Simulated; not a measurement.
# SnH₂+ (doublet): one geometry, many settings

What do other methods and options give for SnH₂+ (doublet) at this geometry, and how long do they take?

Method: the settings change from run to run; program: unnamed code, Gaussian basis.

7 further runs of the same task are left out: 3 that didn't finish, 4 set aside as unsound or not needed.

### Step 1. The geometry

The geometry is a PBE0/def2-TZVP stationary point (not a proven minimum). No spin-orbit coupling is included. Elements past krypton take def2 core potentials.

3 atoms, charge 1, spin multiplicity 2.

Atoms are counted from 1 here; the program's logs count them from 0.

Bond lengths: Sn1–H2 1.655 Å, Sn1–H3 1.655 Å. Angles: H2–Sn1–H3 180.0°.

Coordinates:

```xyz
3
charge 1, multiplicity 2
Sn    0.00000    0.00000    0.00000
H     0.00000    0.00000   -1.65540
H     0.00000    0.00000    1.65540
```

### Step 2. MP2 on ROHF/def2-mTZVP

in.yaml

```yaml
crystal:
  periodic: [false, false, false]
  atoms:
    - {symbol: Sn, position_ang: [0.000000, 0.000000, 0.000000]}
    - {symbol: H, position_ang: [0.000000, 0.000000, -1.655400]}
    - {symbol: H, position_ang: [0.000000, 0.000000, 1.655400]}
basis:
  gaussian: {orbitals: def2-mTZVP}
total_charge: 1
magnetization: {spin_polarized: false, initial_magnetization: 1}
correlation: {method: mp2, electrons: outside_noble_gas}
scf: {lower_state_search: off}
```

The run is started by

```bash
$ dft run in.yaml --threads 1 --pin off --events-out ev --progress --plain --max-ram 2393MiB
```

The program printed:

```text
Functional definition: HF
  name "HF"
  cite "Fock, Z. Phys. 61, 126 (1930) doi:10.1007/BF01340294"
  parent pbe
  exchange = exact_x
  correlation = 0
these checks for a lower state are left out or cut short: stability, starts, cluster_reference, orbital_swaps, neighbouring_geometries, increment
504 factors; integrals over basis functions are off by at most 2.6e-4 eV
mean field evaluation 1: about -5826.8451 eV, gradient 6.8e0 eV
mean field evaluation 2: about -5826.8698 eV, gradient 6.9e0 eV
mean field evaluation 4: about -5827.1616 eV, gradient 4.6e-1 eV
mean field evaluation 8: about -5827.1621 eV, gradient 2.6e-5 eV
mean field -5827.16205589 eV, -214.1442557617 hartree, gradient 7.2e-6 eV, S^2 0.750000; 0 other end points of the search recorded, 0 dependent functions left out
9 core orbitals not correlated: weight in the atoms' cores, before any rotation towards them, 0.998 or more for the frozen orbitals, at most 0.002 for the correlated occupied ones
reference -5827.16205589 eV, -214.1442557617 hartree; 3, 2 occupied and 30, 31 virtual orbitals, 504 factors
second order -1.39369099 eV of doubles, -0.05526490 eV of singles
Total energy: -5828.61101178 eV, -214.1975039084 hartree
Checks for a lower state left out: stability, starts, cluster_reference, orbital_swaps, neighbouring_geometries, increment
```

It took 0.42 s on 1 thread of Intel Xeon Platinum 8488C, shared host.

### Step 3. CCSD(T) on ROHF/def2-mTZVP

in.yaml: that of step 2 with these lines changed.

```diff
@@ -10,3 +10,4 @@
 magnetization: {spin_polarized: false, initial_magnetization: 1}
-correlation: {method: mp2, electrons: outside_noble_gas}
-scf: {lower_state_search: off}
+correlation: {method: ccsd_t, electrons: outside_noble_gas, diis_vectors: 1}
+scf: {omitted_lower_state_checks: [cluster_reference]}
+output: {forces: true}
```

The command is unchanged.

The program printed, shortened:

```text
Functional definition: HF
  name "HF"
  cite "Fock, Z. Phys. 61, 126 (1930) doi:10.1007/BF01340294"
  parent pbe
[...]
504 factors; integrals over basis functions are off by at most 2.6e-4 eV
[...]
mean field -5827.16205589 eV, -214.1442557617 hartree, gradient 7.2e-6 eV, S^2 0.750000; 4 other end points of the search recorded, 0 dependent functions left out
9 core orbitals not correlated: weight in the atoms' cores, before any rotation towards them, 0.998 or more for the frozen orbitals, at most 0.002 for the correlated occupied ones
reference -5827.16205589 eV, -214.1442557617 hartree; 3, 2 occupied and 30, 31 virtual orbitals, 504 factors
second order -1.39369099 eV of doubles, -0.05526490 eV of singles
cycle   1  -1.79682000 eV  change   -3.5e-1 eV  update   5.7e-2
[...]
cycle  14  -1.99398823 eV  change   -2.0e-7 eV  update   3.3e-7
perturbative correction -0.03909801 eV, -0.0014368253 hartree
[...]
Total energy: -5829.19514213 eV, -214.2189703027 hartree
Atom 0 at     0.000000     0.000000     0.000000 Å, force     0.000000     0.000000    -0.000000 eV/Å
Atom 1 at     0.000000     0.000000    -1.655400 Å, force     0.000000    -0.000000    -0.538937 eV/Å
Atom 2 at     0.000000     0.000000     1.655400 Å, force    -0.000000     0.000000     0.538937 eV/Å
Dipole moment:     0.000000     0.000000    -0.000000 e Å
Checks for a lower state left out: cluster_reference
```

Run time: 1.9 s. Hardware: 1 thread of Intel Xeon Platinum 8488C, shared host.

From the report: correlation -2.0331 eV; T1 0.025; largest double amplitude 0.12.

### Step 4. BCCD/def2-SVPD

in.yaml

```yaml
crystal:
  periodic: [false, false, false]
  atoms:
    - {symbol: Sn, position_ang: [0.000000, 0.000000, 0.000000]}
    - {symbol: H, position_ang: [0.000000, 0.000000, -1.655400]}
    - {symbol: H, position_ang: [0.000000, 0.000000, 1.655400]}
basis:
  gaussian: {orbitals: def2-SVPD}
total_charge: 1
magnetization: {spin_polarized: false, initial_magnetization: 1}
hamiltonian: {xc: {name: PBE}}
correlation: {method: bccd, electrons: valence}
```

Same command.

The program printed, shortened:

```text
Functional definition: PBE
  name "PBE"
  cite "Perdew, Burke & Ernzerhof, Phys. Rev. Lett. 77, 3865 (1996) doi:10.1103/PhysRevLett.77.3865"
  parent pbe
[...]
584 factors; integrals over basis functions are off by at most 3.6e-4 eV
[...]
mean field -5852.88448156 eV, -215.0895374696 hartree, gradient 1.4e-6 eV, S^2 0.750000; 9 other end points of the search recorded, 0 dependent functions left out
4 core orbitals not correlated: weight in the atoms' cores, before any rotation towards them, 1.000 or more for the frozen orbitals, at most 0.000 for the correlated occupied ones
reference -5826.78660347 eV, -214.1304581397 hartree; 8, 7 occupied and 36, 37 virtual orbitals, 584 factors
second order -2.61827291 eV of doubles, -0.36748760 eV of singles
cycle   1  -3.27879273 eV  change   -2.9e-1 eV  update   5.4e-2
[...]
cycle   9  -3.43414907 eV  change    1.6e-6 eV  update   5.3e-6
Total energy: -5830.22075254 eV, -214.2566607903 hartree
```

It took 6.5 s on 1 thread of Intel Xeon Platinum 8488C, shared host.

From the report: correlation -3.4341 eV; largest double amplitude 0.11.

### Step 5. CCSDT on UHF/def2-SVP

in.yaml

```yaml
crystal:
  periodic: [false, false, false]
  atoms:
    - {symbol: Sn, position_ang: [0.000000, 0.000000, 0.000000]}
    - {symbol: H, position_ang: [0.000000, 0.000000, -1.655400]}
    - {symbol: H, position_ang: [0.000000, 0.000000, 1.655400]}
basis:
  gaussian: {orbitals: def2-SVP, fitting: {mean_field: def2-universal-jkfit}}
total_charge: 1
magnetization: {spin_polarized: true, initial_magnetization: 1}
correlation: {method: ccsdt, electrons: outside_noble_gas}
```

The command is unchanged.

The program printed, shortened:

```text
Functional definition: HF
  name "HF"
  cite "Fock, Z. Phys. 61, 126 (1930) doi:10.1007/BF01340294"
  parent pbe
[...]
254 factors; integrals over basis functions are off by at most 3.3e-1 eV
[...]
mean field -5827.30794027 eV, -214.1496169139 hartree, gradient 2.7e-6 eV, S^2 0.774870; 3 other end points of the search recorded, 0 dependent functions left out
determinant -5827.30794027 eV, -214.1496169139 hartree, with singles and doubles -5829.38626787 eV, -214.2259940442 hartree
determinant -5825.81126013 eV, -214.0946149332 hartree, with singles and doubles -5827.94525605 eV, -214.1730378368 hartree
9 core orbitals not correlated: weight in the atoms' cores, before any rotation towards them, 0.998 or more for the frozen orbitals, at most 0.002 for the correlated occupied ones
reference -5827.30794027 eV, -214.1496169139 hartree; 3, 2 occupied and 24, 25 virtual orbitals, 254 factors
second order -1.51623742 eV of doubles, -0.00000000 eV of singles
cycle   1  -1.86753347 eV  change   -3.5e-1 eV  update   5.7e-2
[...]
cycle  12  -2.11527700 eV  change    4.8e-8 eV  update   4.7e-7
Total energy: -5829.42321728 eV, -214.2273519099 hartree
```

Run time: 1.3 s. Hardware: 1 thread of Intel Xeon Platinum 8488C, shared host.

From the report: ⟨S²⟩ of the determinant 0.775 (pure doublet: 0.75); correlation -2.1153 eV; T1 0.018; largest double amplitude 0.12.

### Step 6. NEVPT4(SD)(1,7)/def2-mTZVP

in.yaml

```yaml
crystal:
  periodic: [false, false, false]
  atoms:
    - {symbol: Sn, position_ang: [0.000000, 0.000000, 0.000000]}
    - {symbol: H, position_ang: [0.000000, 0.000000, -1.655400]}
    - {symbol: H, position_ang: [0.000000, 0.000000, 1.655400]}
basis:
  gaussian: {orbitals: def2-mTZVP}
total_charge: 1
magnetization: {spin_polarized: false, initial_magnetization: 1}
correlation: {method: fic_nevpt4_sd, electrons: outside_noble_gas, active_space: {window: {electrons: 1, orbitals: 7}, states: [{multiplicity: 2, weights: [0.5, 0.5, 0.5]}]}}
accuracy: high
```

Same command.

The program printed, shortened:

```text
Functional definition: HF
  name "HF"
  cite "Fock, Z. Phys. 61, 126 (1930) doi:10.1007/BF01340294"
  parent pbe
[...]
869 factors; integrals over basis functions are off by at most 3.4e-9 eV
[...]
mean field -5827.16210252 eV, -214.1442574754 hartree, gradient 1.1e-8 eV, S^2 0.750000; 4 other end points of the search recorded, 0 dependent functions left out
reference -5827.16210252 eV, -214.1442574754 hartree; 12, 11 occupied and 30, 31 virtual orbitals, 869 factors
state -5827.14910241 eV, -214.1437797301 hartree
state -5827.14910241 eV, -214.1437797301 hartree
state -5825.51398870 eV, -214.0836904096 hartree
state -5827.14910241 eV, -214.1437797301 hartree; corrected -5829.10430520 eV, -214.2156321072 hartree
state -5827.14910241 eV, -214.1437797301 hartree; corrected -5829.10430520 eV, -214.2156321072 hartree
state -5825.51398870 eV, -214.0836904096 hartree; corrected -5827.62497158 eV, -214.1612675996 hartree
WARN: 4 active orbitals are nearly empty or full. The corrections depend on them more than the energy does, and are more stable in an active space without them
Total energy: -5828.61119399 eV, -214.1975106047 hartree
```

It took 3.7 s on 1 thread of Intel Xeon Platinum 8488C, shared host.

From the report: 2 determinants; active occupations (of the averaged states) 0.33, 0.33, 0.33, 0.00, 0.00, 0.00, 0.00. The report marks this result as in doubt.

### Step 7. BCCD/def2-TZVP

in.yaml

```yaml
crystal:
  periodic: [false, false, false]
  atoms:
    - {symbol: Sn, position_ang: [0.000000, 0.000000, 0.000000]}
    - {symbol: H, position_ang: [0.000000, 0.000000, -1.655400]}
    - {symbol: H, position_ang: [0.000000, 0.000000, 1.655400]}
basis:
  gaussian: {orbitals: def2-TZVP}
total_charge: 1
magnetization: {spin_polarized: true, initial_magnetization: 1}
hamiltonian: {xc: {name: r2SCAN}}
correlation: {method: bccd, electrons: outside_noble_gas}
scf: {lower_state_search: off}
output: {forces: true}
```

The command is unchanged.

The program printed, shortened:

```text
Functional definition: r2SCAN
  name "r2SCAN"
  cite "Furness, Kaplan, Ning, Perdew & Sun, J. Phys. Chem. Lett. 11, 8208 (2020) doi:10.1021/acs.jpclett.0c02405"
  cite "Furness, Kaplan, Ning, Perdew & Sun, J. Phys. Chem. Lett. 11, 9248 (2020) doi:10.1021/acs.jpclett.0c03077"
  parent r2scan
[...]
582 factors; integrals over basis functions are off by at most 5.5e-4 eV
[...]
mean field -5855.48407276 eV, -215.1850706841 hartree, gradient 1.3e-6 eV, S^2 0.757903; 0 other end points of the search recorded, 0 dependent functions left out
9 core orbitals not correlated: weight in the atoms' cores, before any rotation towards them, 0.997 or more for the frozen orbitals, at most 0.003 for the correlated occupied ones
reference -5827.16344174 eV, -214.1443066908 hartree; 3, 2 occupied and 50, 51 virtual orbitals, 582 factors
second order -1.90915687 eV of doubles, -0.20044730 eV of singles
cycle   1  -2.42707827 eV  change   -3.2e-1 eV  update   4.8e-2
[...]
cycle  11  -2.58091119 eV  change    1.7e-7 eV  update   4.8e-7
[...]
Total energy: -5829.74435294 eV, -214.2391534278 hartree
Atom 0 at     0.000000     0.000000     0.000000 Å, force     0.000000    -0.000000    -0.000000 eV/Å
Atom 1 at     0.000000     0.000000    -1.655400 Å, force    -0.000000     0.000000    -0.258110 eV/Å
Atom 2 at     0.000000     0.000000     1.655400 Å, force     0.000000     0.000000     0.258110 eV/Å
Dipole moment:    -0.000000    -0.000000     0.000000 e Å
Checks for a lower state left out: starts, cluster_reference, orbital_swaps, neighbouring_geometries, increment
```

Run time: 8.5 s. Hardware: 1 thread of Intel Xeon Platinum 8488C, shared host; peak memory 0.31 GiB.

From the report: ⟨S²⟩ of the determinant 0.758 (pure doublet: 0.75); correlation -2.5809 eV; largest double amplitude 0.11.

### Step 8. HF/def2-TZVP

in.yaml: that of step 7 with these lines changed.

```diff
@@ -10,5 +10,3 @@
 magnetization: {spin_polarized: true, initial_magnetization: 1}
-hamiltonian: {xc: {name: r2SCAN}}
-correlation: {method: bccd, electrons: outside_noble_gas}
-scf: {lower_state_search: off}
-output: {forces: true}
+hamiltonian: {xc: hf, pseudopotentials: {relativity: none}}
+output: {orbitals: {seedname: orbitals}}
```

Launched as before.

The program printed:

```text
Functional definition: HF
  name "HF"
  cite "Fock, Z. Phys. 61, 126 (1930) doi:10.1007/BF01340294"
  parent pbe
  exchange = exact_x
  correlation = 0
616 factors; their error is unknown
mean field evaluation 1: about -5826.8144 eV, gradient 6.1e0 eV
mean field evaluation 2: about -5827.1597 eV, gradient 2.0e0 eV
mean field evaluation 4: about -5827.2230 eV, gradient 4.5e-1 eV
mean field evaluation 8: about -5827.5452 eV, gradient 5.1e-1 eV
mean field evaluation 16: about -5822.9496 eV, gradient 2.2e1 eV
mean field evaluation 32: about -5826.2449 eV, gradient 1.5e0 eV
mean field -5827.54574040 eV, -214.1583559071 hartree, gradient 1.4e-5 eV, S^2 0.776000; 0 other end points of the search recorded, 0 dependent functions left out
reference -5827.54574040 eV, -214.1583559071 hartree; 12, 11 occupied and 50, 51 virtual orbitals, 616 factors
Total energy: -5827.54574040 eV, -214.1583559071 hartree
```

Wall time 0.48 s (1 thread of Intel Xeon Platinum 8488C, shared host).

From the report: ⟨S²⟩ of the determinant 0.776 (pure doublet: 0.75).

### Step 9. MP2 on ROHF/def2-SVPD

in.yaml

```yaml
crystal:
  periodic: [false, false, false]
  atoms:
    - {symbol: Sn, position_ang: [0.000000, 0.000000, 0.000000]}
    - {symbol: H, position_ang: [0.000000, 0.000000, -1.655400]}
    - {symbol: H, position_ang: [0.000000, 0.000000, 1.655400]}
basis:
  gaussian: {orbitals: def2-SVPD}
total_charge: 1
magnetization: {spin_polarized: false, initial_magnetization: 1}
correlation: {method: mp2, electrons: all}
```

Launched as before.

The program printed:

```text
Functional definition: HF
  name "HF"
  cite "Fock, Z. Phys. 61, 126 (1930) doi:10.1007/BF01340294"
  parent pbe
  exchange = exact_x
  correlation = 0
584 factors; integrals over basis functions are off by at most 3.6e-4 eV
mean field evaluation 1: about -5826.9399 eV, gradient 6.3e0 eV
mean field evaluation 2: about -5826.9447 eV, gradient 6.3e0 eV
mean field evaluation 4: about -5827.2015 eV, gradient 1.9e-1 eV
mean field evaluation 8: about -5827.2019 eV, gradient 2.5e-4 eV
mean field evaluation 16: about -5827.2019 eV, gradient 3.2e-4 eV
mean field evaluation 32: about -5827.2040 eV, gradient 1.4e-1 eV
mean field -5827.20192200 eV, -214.1457208141 hartree, gradient 2.0e-6 eV, S^2 0.750000; 4 other end points of the search recorded, 0 dependent functions left out
reference -5827.20192200 eV, -214.1457208141 hartree; 12, 11 occupied and 36, 37 virtual orbitals, 584 factors
second order -2.92573170 eV of doubles, -0.05935735 eV of singles
Total energy: -5830.18701105 eV, -214.2554208133 hartree
```

Run time: 1 s. Hardware: 1 thread of Intel Xeon Platinum 8488C, shared host.

### Step 10. HF/def2-mTZVP

in.yaml: that of step 9 with these lines changed.

```diff
@@ -7,5 +7,6 @@
 basis:
-  gaussian: {orbitals: def2-SVPD}
+  gaussian: {orbitals: def2-mTZVP}
 total_charge: 1
 magnetization: {spin_polarized: false, initial_magnetization: 1}
-correlation: {method: mp2, electrons: all}
+hamiltonian: {xc: hf}
+output: {orbitals: {seedname: orbitals}}
```

Launched as before.

The program printed:

```text
Functional definition: HF
  name "HF"
  cite "Fock, Z. Phys. 61, 126 (1930) doi:10.1007/BF01340294"
  parent pbe
  exchange = exact_x
  correlation = 0
504 factors; integrals over basis functions are off by at most 2.6e-4 eV
mean field evaluation 1: about -5826.8451 eV, gradient 6.8e0 eV
mean field evaluation 2: about -5826.8698 eV, gradient 6.9e0 eV
mean field evaluation 4: about -5827.1616 eV, gradient 4.6e-1 eV
mean field evaluation 8: about -5827.1621 eV, gradient 3.1e-5 eV
mean field evaluation 16: about -5826.9074 eV, gradient 1.9e0 eV
mean field evaluation 32: about -5825.7491 eV, gradient 1.7e0 eV
mean field -5827.16205589 eV, -214.1442557617 hartree, gradient 9.4e-6 eV, S^2 0.750000; 0 other end points of the search recorded, 0 dependent functions left out
reference -5827.16205589 eV, -214.1442557617 hartree; 12, 11 occupied and 30, 31 virtual orbitals, 504 factors
Total energy: -5827.16205589 eV, -214.1442557617 hartree
```

Wall time 0.57 s (1 thread of Intel Xeon Platinum 8488C, shared host).

### Step 11. The runs in one table

Where basis and cores are those of an earlier FCI/def2-TZVP run (-5829.9196 eV), and the state is the same kind, the miss against it is given. † marks a result that the program doubts.

| level | correlated | functions | energy (eV) | from FCI (meV) | time |
| --- | --- | --- | --- | --- | --- |
| MP2 on ROHF/def2-mTZVP | outside noble gas | 42 | -5828.6110 |  | 0.42 s |
| CCSD(T) on ROHF/def2-mTZVP | outside noble gas | 42 | -5829.1951 |  | 1.9 s |
| BCCD/def2-SVPD (on PBE orbitals) | valence | 48 | -5830.2208 |  | 6.5 s |
| CCSDT on UHF/def2-SVP | outside noble gas | 36 | -5829.4232 |  | 1.3 s |
| NEVPT4(SD)(1,7)/def2-mTZVP (mean of several states) † | outside noble gas | 42 | -5828.6112 |  | 3.7 s |
| BCCD/def2-TZVP (on r2SCAN orbitals) | outside noble gas | 62 | -5829.7444 | 175.3 | 8.5 s |
| HF/def2-TZVP |  | 62 | -5827.5457 |  | 0.48 s |
| MP2 on ROHF/def2-SVPD | all | 48 | -5830.1870 |  | 1 s |
| HF/def2-mTZVP |  | 42 | -5827.1621 |  | 0.57 s |

### Step 12. Results

| quantity | value |
| --- | --- |
| runs | 9 |
| quickest | MP2 on ROHF/def2-mTZVP, 0.42 s |
| slowest | BCCD/def2-TZVP (on r2SCAN orbitals), 8.5 s |

**Reading.** Total energies in different bases, with other cores or another treatment of relativity can't be set against each other. BCCD/def2-TZVP (on r2SCAN orbitals) took 20 times as long as MP2 on ROHF/def2-mTZVP; the jobs differ in more than the method. Cores frozen from Kohn-Sham orbitals shift the total energy.
